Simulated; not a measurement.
# AsH3 (singlet): correlated methods under varied settings

Aim: run AsH3 (singlet) at one geometry under a spread of methods and options, and see what each costs and gives.

Computed with an electronic-structure code, Gaussian basis. Level: the settings change from run to run.

9 further runs of the same task are left out: 3 that didn't finish, 6 set aside as unsound or not needed.

### Step 1. The geometry

The geometry is a PBE0/def2-TZVP stationary point (not a proven minimum). No spin-orbit coupling is included. The filled d shell of As may be among the frozen orbitals whatever the setting's name suggests; the logs give the count.

4 atoms, charge 0, spin multiplicity 1.

Atoms are counted from 1 here; the program's logs count them from 0.

Bond lengths: As1–H2 1.522 Å, As1–H3 1.522 Å, As1–H4 1.522 Å. Angles: H2–As1–H3 92.0°, H2–As1–H4 92.0°, H3–As1–H4 92.0°.

### Step 2. CCSDT(Q) on UHF/6-31G

The input, in.yaml:

```yaml
crystal:
  periodic: [false, false, false]
  atoms:
    - {symbol: As, position_ang: [0.000180, 0.000018, -0.032875]}
    - {symbol: H, position_ang: [1.259297, 0.013995, 0.821503]}
    - {symbol: H, position_ang: [-0.648855, 1.086822, 0.811601]}
    - {symbol: H, position_ang: [-0.623856, -1.102121, 0.810570]}
basis:
  gaussian: {orbitals: 6-31G}
magnetization: {spin_polarized: true, initial_magnetization: 0}
correlation: {method: ccsdt_q, electrons: outside_noble_gas}
scf: {lower_state_search: off}
```

Command:

```console
> dft run in.yaml --threads 1 --pin off --events-out ev --progress --plain --max-ram 2393MiB
```

Log, cut to the lines that bear on the results:

```text
Functional definition: HF
  name "HF"
  cite "Fock, Z. Phys. 61, 126 (1930) doi:10.1007/BF01340294"
  parent pbe
[...]
601 factors; integrals over basis functions are off by at most 3.3e-8 eV
[...]
mean field -60832.59721992 eV, -2235.5567140167 hartree, gradient 6.1e-7 eV, S^2 0.000000; 0 other end points of the search recorded, 0 dependent functions left out
14 core orbitals not correlated: weight in the atoms' cores, before any rotation towards them, 0.999 or more for the frozen orbitals, at most 0.000 for the correlated occupied ones
reference -60832.59721992 eV, -2235.5567140167 hartree; 4, 4 occupied and 17, 17 virtual orbitals, 601 factors
second order -1.73579977 eV of doubles, -0.00000000 eV of singles
cycle   1  -2.13852500 eV  change   -4.0e-1 eV  update   5.5e-2
[...]
cycle  10  -2.37066102 eV  change   -9.8e-8 eV  update   3.1e-7
perturbative correction -0.00105810 eV, -0.0000388844 hartree
Total energy: -60834.96893903 eV, -2235.6438730865 hartree
Checks for a lower state left out: stability, starts, cluster_reference, orbital_swaps, neighbouring_geometries, increment
```

Wall time 3.2 s (1 thread of Arm Neoverse V1, shared host).

From the report: ⟨S²⟩ of the determinant 0.000 (pure singlet: 0.00); correlation -2.3717 eV; T1 0.008; largest double amplitude 0.06.

### Step 3. CISDT/6-31G

Edit in.yaml of step 2 so:

```diff
@@ -9,4 +9,3 @@
   gaussian: {orbitals: 6-31G}
-magnetization: {spin_polarized: true, initial_magnetization: 0}
-correlation: {method: ccsdt_q, electrons: outside_noble_gas}
-scf: {lower_state_search: off}
+correlation: {active_space: {ras: {orbitals: [4, 0, 17], electrons: 8, max_holes: 3, max_particles: 3}, fixed_orbitals: true}}
+output: {forces: true}
```

The command is unchanged.

Log, cut to the lines that bear on the results:

```text
Functional definition: HF
  name "HF"
  cite "Fock, Z. Phys. 61, 126 (1930) doi:10.1007/BF01340294"
  parent pbe
[...]
346 factors; integrals over basis functions are off by at most 3.3e-4 eV
[...]
mean field -60832.59692094 eV, -2235.5567030293 hartree, gradient 2.4e-6 eV, S^2 0.000000; 0 other end points of the search recorded, 0 dependent functions left out
reference -60832.59692094 eV, -2235.5567030293 hartree; 18, 18 occupied and 17, 17 virtual orbitals, 346 factors
state -60834.87494534 eV, -2235.6404188820 hartree
[...]
Total energy: -60834.87494534 eV, -2235.6404188820 hartree
Atom 0 at     0.000180     0.000018    -0.032875 Å, force     0.001939     0.000187    -0.350761 eV/Å
Atom 1 at     1.259297     0.013995     0.821503 Å, force     0.449900     0.005082     0.119390 eV/Å
Atom 2 at    -0.648855     1.086822     0.811601 Å, force    -0.230376     0.387564     0.115869 eV/Å
Atom 3 at    -0.623856    -1.102121     0.810570 Å, force    -0.221463    -0.392833     0.115502 eV/Å
Dipole moment:    -0.000905    -0.000088     0.164750 e Å
```

Wall time 1.2 s (1 thread of Arm Neoverse V1, shared host).

From the report: 61,517 determinants.

### Step 4. NEVPT2(4,8)/6-31G

Edit in.yaml of step 3 so:

```diff
@@ -9,3 +9,2 @@
   gaussian: {orbitals: 6-31G}
-correlation: {active_space: {ras: {orbitals: [4, 0, 17], electrons: 8, max_holes: 3, max_particles: 3}, fixed_orbitals: true}}
-output: {forces: true}
+correlation: {method: sc_nevpt2, electrons: outside_noble_gas, active_space: {window: {electrons: 4, orbitals: 8}}}
```

The command is unchanged.

Log:

```text
Functional definition: HF
  name "HF"
  cite "Fock, Z. Phys. 61, 126 (1930) doi:10.1007/BF01340294"
  parent pbe
  exchange = exact_x
  correlation = 0
346 factors; integrals over basis functions are off by at most 3.3e-4 eV
mean field evaluation 1: about -60832.2028 eV, gradient 8.2e0 eV
mean field evaluation 2: about -60832.2411 eV, gradient 8.3e0 eV
mean field evaluation 4: about -60832.5959 eV, gradient 4.1e-1 eV
mean field evaluation 8: about -60832.5969 eV, gradient 4.4e-4 eV
mean field -60832.59692094 eV, -2235.5567030293 hartree, gradient 2.4e-6 eV, S^2 0.000000; 0 other end points of the search recorded, 0 dependent functions left out
reference -60832.59692094 eV, -2235.5567030293 hartree; 18, 18 occupied and 17, 17 virtual orbitals, 346 factors
state -60833.70814087 eV, -2235.5975396088 hartree
state -60833.70814087 eV, -2235.5975396088 hartree; corrected -60834.62557592 eV, -2235.6312547250 hartree
Total energy: -60834.62557592 eV, -2235.6312547250 hartree
```

It took 6 s on 1 thread of Arm Neoverse V1, shared host.

From the report: 784 determinants; active occupations 1.97, 1.96, 0.03, 0.03, 0.00, 0.00, 0.00, 0.00.

### Step 5. CASSCF(6,7)/6-31G

Edit in.yaml of step 4 so:

```diff
@@ -9,2 +9,2 @@
   gaussian: {orbitals: 6-31G}
-correlation: {method: sc_nevpt2, electrons: outside_noble_gas, active_space: {window: {electrons: 4, orbitals: 8}}}
+correlation: {active_space: {window: {electrons: 6, orbitals: 7}, states: [{multiplicity: 1, weights: [1, 0.5, 1, 1]}], root: 3}}
```

The command is unchanged.

Log, cut to the lines that bear on the results:

```text
Functional definition: HF
  name "HF"
  cite "Fock, Z. Phys. 61, 126 (1930) doi:10.1007/BF01340294"
  parent pbe
[...]
601 factors; integrals over basis functions are off by at most 3.3e-8 eV
[...]
mean field -60832.59721992 eV, -2235.5567140167 hartree, gradient 8.8e-7 eV, S^2 0.000000; 0 other end points of the search recorded, 0 dependent functions left out
reference -60832.59721992 eV, -2235.5567140167 hartree; 18, 18 occupied and 17, 17 virtual orbitals, 601 factors
state -60833.54257169 eV, -2235.5914550535 hartree
state -60825.54708307 eV, -2235.2976262662 hartree
state -60825.38080831 eV, -2235.2915157816 hartree
state -60824.26075597 eV, -2235.2503546170 hartree
an earlier search ended where averaged states of different weights were degenerate, so these states were given the mean of their weights and the orbitals were optimised with it; in the result, neighbours among these states lie up to 1.7e-1 eV apart
Total energy: -60824.26075597 eV, -2235.2503546170 hartree
```

It took 25 s on 1 thread of Arm Neoverse V1, shared host.

From the report: 1,225 determinants; active occupations (of the averaged states) 1.96, 1.94, 1.31, 0.29, 0.25, 0.24, 0.01.

### Step 6. CCSD(T) on RHF/aug-cc-pVDZ

Edit in.yaml of step 5 so:

```diff
@@ -8,3 +8,6 @@
 basis:
-  gaussian: {orbitals: 6-31G}
-correlation: {active_space: {window: {electrons: 6, orbitals: 7}, states: [{multiplicity: 1, weights: [1, 0.5, 1, 1]}], root: 3}}
+  gaussian: {orbitals: aug-cc-pVDZ}
+magnetization: {spin_polarized: false}
+correlation: {method: ccsd_t, electrons: all}
+accuracy: high
+output: {forces: true}
```

Launched as before.

Log, cut to the lines that bear on the results:

```text
Functional definition: HF
  name "HF"
  cite "Fock, Z. Phys. 61, 126 (1930) doi:10.1007/BF01340294"
  parent pbe
[...]
1259 factors; integrals over basis functions are off by at most 4.5e-9 eV
[...]
mean field -60841.94338835 eV, -2235.9001793716 hartree, gradient 2.7e-8 eV, S^2 0.000000; 0 other end points of the search recorded, 0 dependent functions left out
reference -60841.94338835 eV, -2235.9001793716 hartree; 18, 18 occupied and 45, 45 virtual orbitals, 1259 factors
second order -4.51168403 eV of doubles, -0.00000000 eV of singles
cycle   1  -4.98228933 eV  change   -4.7e-1 eV  update   6.0e-2
[...]
cycle  18  -5.21456496 eV  change  -5.9e-10 eV  update   2.8e-9
perturbative correction -0.15926566 eV, -0.0058529052 hartree
[...]
Total energy: -60847.31721898 eV, -2236.0976640044 hartree
Atom 0 at     0.000180     0.000018    -0.032875 Å, force     0.000326     0.000031    -0.056878 eV/Å
Atom 1 at     1.259297     0.013995     0.821503 Å, force     0.094933     0.001075     0.019475 eV/Å
Atom 2 at    -0.648855     1.086822     0.811601 Å, force    -0.048570     0.081765     0.018740 eV/Å
Atom 3 at    -0.623856    -1.102121     0.810570 Å, force    -0.046690    -0.082871     0.018663 eV/Å
Dipole moment:    -0.000324    -0.000032     0.059026 e Å
```

It took 57 s on 1 thread of Arm Neoverse V1, shared host; peak memory 0.44 GiB.

From the report: correlation -5.3738 eV; T1 0.006; largest double amplitude 0.04.

### Step 7. The runs in one table

Where basis and cores are those of an earlier FCI/6-31G run (-60834.9692 eV), and the state is the same kind, the miss against it is given.

```tsv
level	correlated	functions	energy (eV)	from FCI (meV)	time
CCSDT(Q) on UHF/6-31G	outside noble gas	35	-60834.9689	0.2	3.2 s
CISDT/6-31G	outside noble gas	35	-60834.8749	94.2	1.2 s
NEVPT2(4,8)/6-31G	outside noble gas	35	-60834.6256	343.6	6 s
CASSCF(6,7)/6-31G (excited root 3 of an average)		35	-60824.2608		25 s
CCSD(T) on RHF/aug-cc-pVDZ	all	63	-60847.3172		57 s
```

### Step 8. Results

| quantity | value |
| --- | --- |
| runs | 5 |
| quickest | CISDT/6-31G, 1.2 s |
| slowest | CCSD(T) on RHF/aug-cc-pVDZ, 57 s |

Total energies in different bases, with other cores or another treatment of relativity can't be set against each other. CCSD(T) on RHF/aug-cc-pVDZ took 48 times as long as CISDT/6-31G; the jobs differ in more than the method. Among the correlated runs with a miss given, it spans +0 to +344 meV.
